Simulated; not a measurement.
# BeBH (singlet): correlated methods under varied settings at angle Be2–B1–H3 = 104.1°

Aim: run BeBH (singlet) at one geometry under a spread of methods and options, and see what each costs and gives.

Method: the settings change from run to run; program: unnamed code, Gaussian basis.

12 further runs of the same task are left out: 9 that didn't finish, 3 set aside as unsound or not needed.

**1. What is computed**

The geometry derives from a PBE0/def2-TZVP stationary point (not a proven minimum). One angle is set to the value named; bond lengths are kept.

3 atoms, charge 0, spin multiplicity 1.

Atoms are counted from 1 here; the program's logs count them from 0.

Bond lengths: B1–Be2 1.916 Å, B1–H3 1.211 Å. Angles: Be2–B1–H3 104.1°.

**2. CCSD on RHF/6-31G**

in.yaml

```yaml
crystal:
  periodic: [false, false, false]
  atoms:
    - {symbol: B, position_ang: [0.000000, -0.280393, 0.767169]}
    - {symbol: Be, position_ang: [0.000000, 0.250640, -1.074202]}
    - {symbol: H, position_ang: [0.000000, 0.766426, 1.376115]}
basis:
  gaussian: {orbitals: 6-31G}
magnetization: {spin_polarized: false}
correlation: {method: ccsd, electrons: all}
```

Run with:

```console
$ dft run in.yaml --threads 1 --pin off --events-out ev --progress --plain --max-ram 2393MiB
```

Output:

```text
Functional definition: HF
  name "HF"
  cite "Fock, Z. Phys. 61, 126 (1930) doi:10.1007/BF01340294"
  parent pbe
  exchange = exact_x
  correlation = 0
283 factors; integrals over basis functions are off by at most 2.6e-4 eV
mean field evaluation 1: about -1079.1657 eV, gradient 7.4e0 eV
mean field evaluation 2: about -1079.1646 eV, gradient 7.4e0 eV
mean field evaluation 4: about -1079.6360 eV, gradient 9.4e-1 eV
mean field evaluation 8: about -1079.6526 eV, gradient 7.8e-4 eV
mean field evaluation 16: about -1079.6549 eV, gradient 1.6e-1 eV
mean field evaluation 32: about -1077.0950 eV, gradient 3.1e-3 eV
mean field -1079.65255987 eV, -39.6764997603 hartree, gradient 3.7e-6 eV, S^2 0.000000; 1 other end points of the search recorded, 0 dependent functions left out; unrestricted orbitals would lower it
mean field evaluation 64: about -1079.7326 eV, gradient 7.5e0 eV
determinant -1079.65255987 eV, -39.6764997603 hartree, with singles and doubles -1083.10430109 eV, -39.8033489108 hartree
determinant -1077.09500021 eV, -39.5825111765 hartree, with singles and doubles -1080.28438205 eV, -39.6997187972 hartree
unrestricted determinant -1081.15915694 eV, -39.7318661815 hartree, S^2 0.9444
reference -1079.65255987 eV, -39.6764997603 hartree; 5, 5 occupied and 15, 15 virtual orbitals, 283 factors
second order -2.32549704 eV of doubles, -0.00000000 eV of singles
cycle   1  -3.45035471 eV  change    1.4e-3 eV  update   3.3e-3
cycle   2  -3.44920559 eV  change    1.1e-3 eV  update   2.4e-3
cycle   3  -3.44888710 eV  change    3.2e-4 eV  update   1.3e-3
cycle   4  -3.44953721 eV  change   -6.5e-4 eV  update   5.9e-4
cycle   5  -3.45024241 eV  change   -7.1e-4 eV  update   2.0e-4
cycle   6  -3.45056261 eV  change   -3.2e-4 eV  update   7.3e-5
cycle   7  -3.45061609 eV  change   -5.3e-5 eV  update   2.7e-5
cycle   8  -3.45061960 eV  change   -3.5e-6 eV  update   1.3e-5
cycle   9  -3.45061399 eV  change    5.6e-6 eV  update   3.3e-6
Total energy: -1083.10317385 eV, -39.8033074854 hartree
```

Wall time 0.27 s (1 thread of Arm Neoverse V1, shared host).

From the report: correlation -3.4506 eV; T1 0.035; largest double amplitude 0.38.

**3. CISD/STO-3G**

in.yaml, as its differences from that of step 2:

```diff
@@ -7,4 +7,5 @@
 basis:
-  gaussian: {orbitals: 6-31G}
-magnetization: {spin_polarized: false}
-correlation: {method: ccsd, electrons: all}
+  gaussian: {orbitals: STO-3G}
+hamiltonian: {pseudopotentials: {relativity: scalar}}
+correlation: {active_space: {ras: {orbitals: [3, 0, 6], electrons: 6, max_holes: 2, max_particles: 2}, fixed_orbitals: true}}
+output: {forces: true}
```

Same command.

Output:

```text
Functional definition: HF
  name "HF"
  cite "Fock, Z. Phys. 61, 126 (1930) doi:10.1007/BF01340294"
  parent pbe
  exchange = exact_x
  correlation = 0
134 factors; integrals over basis functions are off by at most 7.6e-4 eV
mean field evaluation 1: about -1064.0364 eV, gradient 9.3e0 eV
mean field evaluation 2: about -1064.1173 eV, gradient 9.2e0 eV
mean field evaluation 4: about -1064.7224 eV, gradient 1.2e0 eV
mean field evaluation 8: about -1064.7414 eV, gradient 5.8e-4 eV
mean field evaluation 16: about -1060.6237 eV, gradient 4.2e0 eV
mean field -1064.74140715 eV, -39.1285250050 hartree, gradient 3.3e-6 eV, S^2 0.000000; 1 other end points of the search recorded, 0 dependent functions left out
reference -1064.74140715 eV, -39.1285250050 hartree; 5, 5 occupied and 6, 6 virtual orbitals, 134 factors
state -1068.08447584 eV, -39.2513805135 hartree
the calculation of the forces begins
Total energy: -1068.08447584 eV, -39.2513805135 hartree
Relativity: scalar
Atom 0 at     0.000000    -0.280393     0.767169 Å, force     0.000000     0.731492    -0.223884 eV/Å
Atom 1 at     0.000000     0.250640    -1.074202 Å, force    -0.000000    -0.307652    -0.143547 eV/Å
Atom 2 at     0.000000     0.766426     1.376115 Å, force    -0.000000    -0.423840     0.367432 eV/Å
Dipole moment:     0.000000    -0.070431     0.071680 e Å
```

Run time: 0.09 s. Hardware: 1 thread of Arm Neoverse V1, shared host.

From the report: 247 determinants.

**4. NEVPT2(2,10)/6-31G**

in.yaml

```yaml
crystal:
  periodic: [false, false, false]
  atoms:
    - {symbol: B, position_ang: [0.000000, -0.280393, 0.767169]}
    - {symbol: Be, position_ang: [0.000000, 0.250640, -1.074202]}
    - {symbol: H, position_ang: [0.000000, 0.766426, 1.376115]}
basis:
  gaussian: {orbitals: 6-31G}
correlation: {method: sc_nevpt2, electrons: outside_noble_gas, active_space: {window: {electrons: 2, orbitals: 10}}}
output: {forces: true}
```

Same command.

Output:

```text
Functional definition: HF
  name "HF"
  cite "Fock, Z. Phys. 61, 126 (1930) doi:10.1007/BF01340294"
  parent pbe
  exchange = exact_x
  correlation = 0
283 factors; integrals over basis functions are off by at most 2.6e-4 eV
mean field evaluation 1: about -1079.1657 eV, gradient 7.4e0 eV
mean field evaluation 2: about -1079.1646 eV, gradient 7.4e0 eV
mean field evaluation 4: about -1079.6360 eV, gradient 9.4e-1 eV
mean field evaluation 8: about -1079.6526 eV, gradient 7.8e-4 eV
mean field -1079.65255987 eV, -39.6764997603 hartree, gradient 3.7e-6 eV, S^2 0.000000; 0 other end points of the search recorded, 0 dependent functions left out; unrestricted orbitals would lower it
reference -1079.65255987 eV, -39.6764997603 hartree; 5, 5 occupied and 15, 15 virtual orbitals, 283 factors
state -1081.38609575 eV, -39.7402060290 hartree
state -1081.38609575 eV, -39.7402060290 hartree; corrected -1082.62275749 eV, -39.7856525096 hartree
state -1081.38548639 eV, -39.7401836354 hartree
state -1081.38548639 eV, -39.7401836354 hartree; corrected -1082.62489156 eV, -39.7857309354 hartree
state -1081.38548639 eV, -39.7401836354 hartree; corrected -1082.62489156 eV, -39.7857309354 hartree
the orbitals are reached from a further start. From the first start the search ends at -1081.38605800 eV, -39.7402046416 hartree
WARN: 2 active orbitals are nearly empty or full. The corrections depend on them more than the energy does, and are more stable in an active space without them
the calculation of the forces begins
WARN: the results are in doubt because another end's mean lies 0.001 eV lower, and its corrected mean 0.002 eV higher
Total energy: -1082.62489156 eV, -39.7857309354 hartree
Atom 0 at     0.000000    -0.280393     0.767169 Å, force     0.000000     0.231171    -0.225468 eV/Å
Atom 1 at     0.000000     0.250640    -1.074202 Å, force     0.000000    -0.232529    -0.374138 eV/Å
Atom 2 at     0.000000     0.766426     1.376115 Å, force    -0.000000     0.001358     0.599606 eV/Å
Dipole moment:    -0.000000    -0.004094    -0.076584 e Å
In doubt: another end's mean lies 0.001 eV lower, and its corrected mean 0.002 eV higher
```

Wall time 2.8 s (1 thread of Arm Neoverse V1, shared host).

From the report: 58 determinants; active occupations 1.54, 0.44, 0.01, 0.01, 0.00, 0.00, 0.00, 0.00, 0.00, 0.00. Mind the lines of doubt at the end of the log.

**5. BCCD on UHF/6-31G**

in.yaml, as its differences from that of step 4:

```diff
@@ -8,3 +8,5 @@
   gaussian: {orbitals: 6-31G}
-correlation: {method: sc_nevpt2, electrons: outside_noble_gas, active_space: {window: {electrons: 2, orbitals: 10}}}
+magnetization: {spin_polarized: true, initial_magnetization: 0}
+correlation: {method: bccd, electrons: outside_noble_gas}
+scf: {lower_state_search: off}
 output: {forces: true}
```

Launched as before.

Output:

```text
Functional definition: HF
  name "HF"
  cite "Fock, Z. Phys. 61, 126 (1930) doi:10.1007/BF01340294"
  parent pbe
  exchange = exact_x
  correlation = 0
these checks for a lower state are left out or cut short: starts, cluster_reference, orbital_swaps, neighbouring_geometries, increment
283 factors; integrals over basis functions are off by at most 2.6e-4 eV
mean field evaluation 1: about -1079.1657 eV, gradient 5.3e0 eV
mean field evaluation 2: about -1079.1646 eV, gradient 5.3e0 eV
mean field evaluation 4: about -1079.6360 eV, gradient 6.7e-1 eV
mean field evaluation 8: about -1079.6526 eV, gradient 4.0e-3 eV
mean field evaluation 16: about -1081.1535 eV, gradient 4.4e-1 eV
mean field -1081.15915694 eV, -39.7318661815 hartree, gradient 4.8e-6 eV, S^2 0.944425; 2 other end points of the search recorded, 0 dependent functions left out
2 core orbitals not correlated: weight in the atoms' cores, before any rotation towards them, 1.000 or more for the frozen orbitals, at most 0.000 for the correlated occupied ones
reference -1081.15915694 eV, -39.7318661815 hartree; 3, 3 occupied and 15, 15 virtual orbitals, 283 factors
second order -1.23392301 eV of doubles, -0.00000000 eV of singles
cycle   1  -1.57344179 eV  change   -3.4e-1 eV  update   6.0e-2
cycle   2  -1.78006050 eV  change   -2.1e-1 eV  update   3.5e-2
cycle   3  -1.82313125 eV  change   -4.3e-2 eV  update   2.1e-2
cycle   4  -1.84135086 eV  change   -1.8e-2 eV  update   1.3e-2
cycle   5  -1.84780239 eV  change   -6.5e-3 eV  update   9.7e-3
cycle   6  -1.85432688 eV  change   -6.5e-3 eV  update   8.3e-3
cycle   7  -1.87145795 eV  change   -1.7e-2 eV  update   7.0e-3
cycle   8  -1.87401791 eV  change   -2.6e-3 eV  update   6.3e-3
cycle   9  -1.88219017 eV  change   -8.2e-3 eV  update   6.0e-3
cycle  10  -1.90383829 eV  change   -2.2e-2 eV  update   4.4e-3
cycle  11  -1.90331150 eV  change    5.3e-4 eV  update   5.8e-3
cycle  12  -1.90285433 eV  change    4.6e-4 eV  update   5.8e-3
cycle  13  -1.91176730 eV  change   -8.9e-3 eV  update   6.2e-3
cycle  14  -1.90708696 eV  change    4.7e-3 eV  update   6.5e-3
cycle  15  -1.92472072 eV  change   -1.8e-2 eV  update   5.4e-3
cycle  16  -1.88965626 eV  change    3.5e-2 eV  update   7.4e-3
cycle  17  -1.88858548 eV  change    1.1e-3 eV  update   1.0e-3
cycle  18  -1.88728682 eV  change    1.3e-3 eV  update   3.9e-4
cycle  19  -1.88680674 eV  change    4.8e-4 eV  update   2.0e-4
cycle  20  -1.88919950 eV  change   -2.4e-3 eV  update   1.8e-4
cycle  21  -1.88801775 eV  change    1.2e-3 eV  update   3.2e-4
cycle  22  -1.88767414 eV  change    3.4e-4 eV  update   1.1e-4
cycle  23  -1.88740980 eV  change    2.6e-4 eV  update   4.7e-5
cycle  24  -1.88752960 eV  change   -1.2e-4 eV  update   2.2e-5
cycle  25  -1.88752853 eV  change    1.1e-6 eV  update   8.5e-6
cycle  26  -1.88753924 eV  change   -1.1e-5 eV  update   4.7e-6
cycle  27  -1.88754065 eV  change   -1.4e-6 eV  update   2.5e-6
cycle  28  -1.88754130 eV  change   -6.5e-7 eV  update   1.3e-6
cycle  29  -1.88754215 eV  change   -8.5e-7 eV  update   7.5e-7
cycle  30  -1.88754195 eV  change    2.0e-7 eV  update   4.3e-7
the calculation of the forces begins
Total energy: -1083.04669889 eV, -39.8012320688 hartree
Atom 0 at     0.000000    -0.280393     0.767169 Å, force     0.000000     0.010630    -0.266519 eV/Å
Atom 1 at     0.000000     0.250640    -1.074202 Å, force     0.000000    -0.215139    -0.468580 eV/Å
Atom 2 at     0.000000     0.766426     1.376115 Å, force    -0.000000     0.204509     0.735100 eV/Å
Dipole moment:    -0.000000     0.002876    -0.028969 e Å
Checks for a lower state left out: starts, cluster_reference, orbital_swaps, neighbouring_geometries, increment
```

Wall time 0.6 s (1 thread of Arm Neoverse V1, shared host).

From the report: ⟨S²⟩ of the determinant 0.944 (pure singlet: 0.00); correlation -1.8875 eV; largest double amplitude 0.22. The determinant is far from a pure spin state, so its energy mixes those of several spin states (harmless only where they are near-degenerate, as at dissociation).

**6. BCCD on UHF/def2-mTZVP**

in.yaml, as its differences from that of step 5:

```diff
@@ -7,6 +7,5 @@
 basis:
-  gaussian: {orbitals: 6-31G}
+  gaussian: {orbitals: def2-mTZVP}
 magnetization: {spin_polarized: true, initial_magnetization: 0}
-correlation: {method: bccd, electrons: outside_noble_gas}
-scf: {lower_state_search: off}
+correlation: {method: bccd, electrons: all}
 output: {forces: true}
```

Launched as before.

Output:

```text
Functional definition: HF
  name "HF"
  cite "Fock, Z. Phys. 61, 126 (1930) doi:10.1007/BF01340294"
  parent pbe
  exchange = exact_x
  correlation = 0
356 factors; integrals over basis functions are off by at most 9.7e-4 eV
mean field evaluation 1: about -1079.5999 eV, gradient 6.1e0 eV
mean field evaluation 2: about -1079.5992 eV, gradient 6.1e0 eV
mean field evaluation 4: about -1080.1989 eV, gradient 9.6e-1 eV
mean field evaluation 8: about -1080.2277 eV, gradient 1.4e-3 eV
mean field evaluation 16: about -1080.3358 eV, gradient 7.1e-1 eV
mean field evaluation 32: about -1079.5999 eV, gradient 6.1e0 eV
mean field evaluation 64: about -1081.6183 eV, gradient 6.8e-4 eV
mean field evaluation 96: about -1080.5776 eV, gradient 3.4e0 eV
mean field evaluation 128: about -1080.3487 eV, gradient 2.5e-1 eV
mean field evaluation 160: about -1080.0253 eV, gradient 6.2e-4 eV
mean field evaluation 192: about -1081.6183 eV, gradient 2.6e-2 eV
mean field evaluation 224: about -1080.4289 eV, gradient 6.5e-4 eV
mean field evaluation 256: about -1080.4254 eV, gradient 1.5e-1 eV
mean field evaluation 288: about -1077.3092 eV, gradient 7.9e0 eV
mean field evaluation 320: about -1079.1425 eV, gradient 1.0e0 eV
mean field evaluation 352: about -1080.4288 eV, gradient 2.8e-2 eV
mean field evaluation 384: about -1078.3140 eV, gradient 8.5e-1 eV
mean field evaluation 416: about -1078.3578 eV, gradient 2.1e0 eV
mean field evaluation 448: about -1079.5235 eV, gradient 6.0e-2 eV
mean field -1081.61832970 eV, -39.7487404692 hartree, gradient 6.1e-6 eV, S^2 0.941331; 17 other end points of the search recorded, 0 dependent functions left out
determinant -1081.61832970 eV, -39.7487404692 hartree, with singles and doubles -1084.82327983 eV, -39.8665202141 hartree
determinant -1080.42885505 eV, -39.7050280819 hartree, with singles and doubles -1083.97942454 eV, -39.8355091040 hartree
determinant -1080.02531990 eV, -39.6901984388 hartree, with singles and doubles -1083.70293194 eV, -39.8253481885 hartree
determinant -1079.52776956 eV, -39.6719138013 hartree, with singles and doubles -1083.82713090 eV, -39.8299124160 hartree
determinant -1079.28645976 eV, -39.6630458295 hartree, with singles and doubles -1082.70809932 eV, -39.7887887640 hartree
determinant -1079.18122310 eV, -39.6591784535 hartree, with singles and doubles -1083.03925358 eV, -39.8009584589 hartree
determinant -1078.54195797 eV, -39.6356858934 hartree, with singles and doubles -1081.62092246 eV, -39.7488357513 hartree
reference -1081.61832970 eV, -39.7487404692 hartree; 5, 5 occupied and 28, 28 virtual orbitals, 356 factors
second order -2.49463420 eV of doubles, -0.00000000 eV of singles
cycle   1  -3.20949718 eV  change   -1.5e-1 eV  update   2.4e-2
cycle   2  -3.21648587 eV  change   -7.0e-3 eV  update   1.2e-2
cycle   3  -3.22196517 eV  change   -5.5e-3 eV  update   9.1e-3
cycle   4  -3.23113115 eV  change   -9.2e-3 eV  update   7.8e-3
cycle   5  -3.24395850 eV  change   -1.3e-2 eV  update   6.3e-3
cycle   6  -3.25328356 eV  change   -9.3e-3 eV  update   4.9e-3
cycle   7  -3.25436467 eV  change   -1.1e-3 eV  update   4.1e-3
cycle   8  -3.25811176 eV  change   -3.7e-3 eV  update   2.6e-3
cycle   9  -3.25507772 eV  change    3.0e-3 eV  update   2.2e-3
cycle  10  -3.25402370 eV  change    1.1e-3 eV  update   1.3e-3
cycle  11  -3.25108821 eV  change    2.9e-3 eV  update   7.2e-4
cycle  12  -3.25193755 eV  change   -8.5e-4 eV  update   2.2e-4
cycle  13  -3.25168494 eV  change    2.5e-4 eV  update   1.3e-4
cycle  14  -3.25167313 eV  change    1.2e-5 eV  update   4.7e-5
cycle  15  -3.25163182 eV  change    4.1e-5 eV  update   2.5e-5
cycle  16  -3.25159862 eV  change    3.3e-5 eV  update   1.3e-5
cycle  17  -3.25158930 eV  change    9.3e-6 eV  update   5.8e-6
cycle  18  -3.25158945 eV  change   -1.5e-7 eV  update   3.0e-6
cycle  19  -3.25158875 eV  change    7.0e-7 eV  update   1.8e-6
cycle  20  -3.25158858 eV  change    1.7e-7 eV  update   1.3e-6
cycle  21  -3.25158866 eV  change   -7.7e-8 eV  update   1.1e-6
cycle  22  -3.25158855 eV  change    1.1e-7 eV  update   8.0e-7
cycle  23  -3.25158784 eV  change    7.1e-7 eV  update   5.8e-7
cycle  24  -3.25158794 eV  change   -1.1e-7 eV  update   3.7e-7
the calculation of the forces begins
Total energy: -1084.86991764 eV, -39.8682341221 hartree
Atom 0 at     0.000000    -0.280393     0.767169 Å, force     0.000000     0.470631    -0.134231 eV/Å
Atom 1 at     0.000000     0.250640    -1.074202 Å, force    -0.000000    -0.246198    -0.341534 eV/Å
Atom 2 at     0.000000     0.766426     1.376115 Å, force    -0.000000    -0.224433     0.475765 eV/Å
Dipole moment:    -0.000000     0.043420    -0.088608 e Å
```

Wall time 4.1 s (1 thread of Arm Neoverse V1, shared host).

From the report: ⟨S²⟩ of the determinant 0.941 (pure singlet: 0.00); correlation -3.2516 eV; largest double amplitude 0.13. The determinant is far from a pure spin state, so its energy mixes those of several spin states (harmless only where they are near-degenerate, as at dissociation).

**7. CASSCF(2,3)/6-31G**

in.yaml

```yaml
crystal:
  periodic: [false, false, false]
  atoms:
    - {symbol: B, position_ang: [0.000000, -0.280393, 0.767169]}
    - {symbol: Be, position_ang: [0.000000, 0.250640, -1.074202]}
    - {symbol: H, position_ang: [0.000000, 0.766426, 1.376115]}
basis:
  gaussian: {orbitals: 6-31G}
correlation: {active_space: {window: {electrons: 2, orbitals: 3}}}
```

The command is unchanged.

Output:

```text
Functional definition: HF
  name "HF"
  cite "Fock, Z. Phys. 61, 126 (1930) doi:10.1007/BF01340294"
  parent pbe
  exchange = exact_x
  correlation = 0
283 factors; integrals over basis functions are off by at most 2.6e-4 eV
mean field evaluation 1: about -1079.1657 eV, gradient 7.4e0 eV
mean field evaluation 2: about -1079.1646 eV, gradient 7.4e0 eV
mean field evaluation 4: about -1079.6360 eV, gradient 9.4e-1 eV
mean field evaluation 8: about -1079.6526 eV, gradient 7.8e-4 eV
mean field -1079.65255987 eV, -39.6764997603 hartree, gradient 3.7e-6 eV, S^2 0.000000; 0 other end points of the search recorded, 0 dependent functions left out
reference -1079.65255987 eV, -39.6764997603 hartree; 5, 5 occupied and 15, 15 virtual orbitals, 283 factors
state -1081.32096548 eV, -39.7378125356 hartree
Total energy: -1081.32096548 eV, -39.7378125356 hartree
```

It took 0.21 s on 1 thread of Arm Neoverse V1, shared host.

From the report: 9 determinants; active occupations 1.52, 0.47, 0.01.

**8. BCCD on RHF/cc-pVDZ**

in.yaml, as its differences from that of step 7:

```diff
@@ -7,3 +7,5 @@
 basis:
-  gaussian: {orbitals: 6-31G}
-correlation: {active_space: {window: {electrons: 2, orbitals: 3}}}
+  gaussian: {orbitals: cc-pVDZ}
+magnetization: {spin_polarized: false}
+correlation: {method: bccd, electrons: all}
+output: {forces: true}
```

Same command.

Output:

```text
Functional definition: HF
  name "HF"
  cite "Fock, Z. Phys. 61, 126 (1930) doi:10.1007/BF01340294"
  parent pbe
  exchange = exact_x
  correlation = 0
307 factors; integrals over basis functions are off by at most 7.0e-4 eV
mean field evaluation 1: about -1079.6786 eV, gradient 8.2e0 eV
mean field evaluation 2: about -1079.6883 eV, gradient 8.3e0 eV
mean field evaluation 4: about -1080.2276 eV, gradient 1.1e0 eV
mean field evaluation 8: about -1080.2515 eV, gradient 6.9e-2 eV
mean field evaluation 16: about -1080.1342 eV, gradient 2.9e0 eV
mean field evaluation 32: about -1077.5999 eV, gradient 3.6e-5 eV
mean field evaluation 64: about -1063.0628 eV, gradient 2.4e1 eV
mean field evaluation 96: about -1077.5999 eV, gradient 3.3e-3 eV
mean field evaluation 128: about -1077.5999 eV, gradient 1.9e-6 eV
mean field -1080.25157336 eV, -39.6985131003 hartree, gradient 2.1e-6 eV, S^2 0.000000; 3 other end points of the search recorded, 0 dependent functions left out; unrestricted orbitals would lower it
mean field evaluation 160: about -1081.4476 eV, gradient 3.0e0 eV
determinant -1080.25157336 eV, -39.6985131003 hartree, with singles and doubles -1084.49861865 eV, -39.8545891360 hartree
determinant -1077.59990971 eV, -39.6010662583 hartree, with singles and doubles -1081.66507980 eV, -39.7504585037 hartree
unrestricted determinant -1081.63123744 eV, -39.7492148200 hartree, S^2 0.9436
reference -1080.25157336 eV, -39.6985131003 hartree; 5, 5 occupied and 28, 28 virtual orbitals, 307 factors
second order -3.15056545 eV of doubles, -0.00000000 eV of singles
cycle   1  -4.22623778 eV  change    2.1e-2 eV  update   1.4e-2
cycle   2  -4.22719474 eV  change   -9.6e-4 eV  update   5.5e-3
cycle   3  -4.22554740 eV  change    1.6e-3 eV  update   3.4e-3
cycle   4  -4.22270259 eV  change    2.8e-3 eV  update   2.2e-3
cycle   5  -4.22341875 eV  change   -7.2e-4 eV  update   1.3e-3
cycle   6  -4.22426023 eV  change   -8.4e-4 eV  update   5.2e-4
cycle   7  -4.22464995 eV  change   -3.9e-4 eV  update   2.1e-4
cycle   8  -4.22473607 eV  change   -8.6e-5 eV  update   9.4e-5
cycle   9  -4.22472262 eV  change    1.3e-5 eV  update   4.1e-5
cycle  10  -4.22469675 eV  change    2.6e-5 eV  update   1.8e-5
cycle  11  -4.22469099 eV  change    5.8e-6 eV  update   7.2e-6
cycle  12  -4.22469016 eV  change    8.3e-7 eV  update   2.9e-6
cycle  13  -4.22469114 eV  change   -9.8e-7 eV  update   1.5e-6
the calculation of the forces begins
Total energy: -1084.47626450 eV, -39.8537676360 hartree
Atom 0 at     0.000000    -0.280393     0.767169 Å, force    -0.000000    -0.158880    -0.213361 eV/Å
Atom 1 at     0.000000     0.250640    -1.074202 Å, force     0.000000    -0.131834    -0.380840 eV/Å
Atom 2 at     0.000000     0.766426     1.376115 Å, force     0.000000     0.290714     0.594201 eV/Å
Dipole moment:    -0.000000     0.008341    -0.136637 e Å
```

It took 0.93 s on 1 thread of Arm Neoverse V1, shared host.

From the report: correlation -4.2247 eV; largest double amplitude 0.33.

(Part 1 of 2 ends here.)
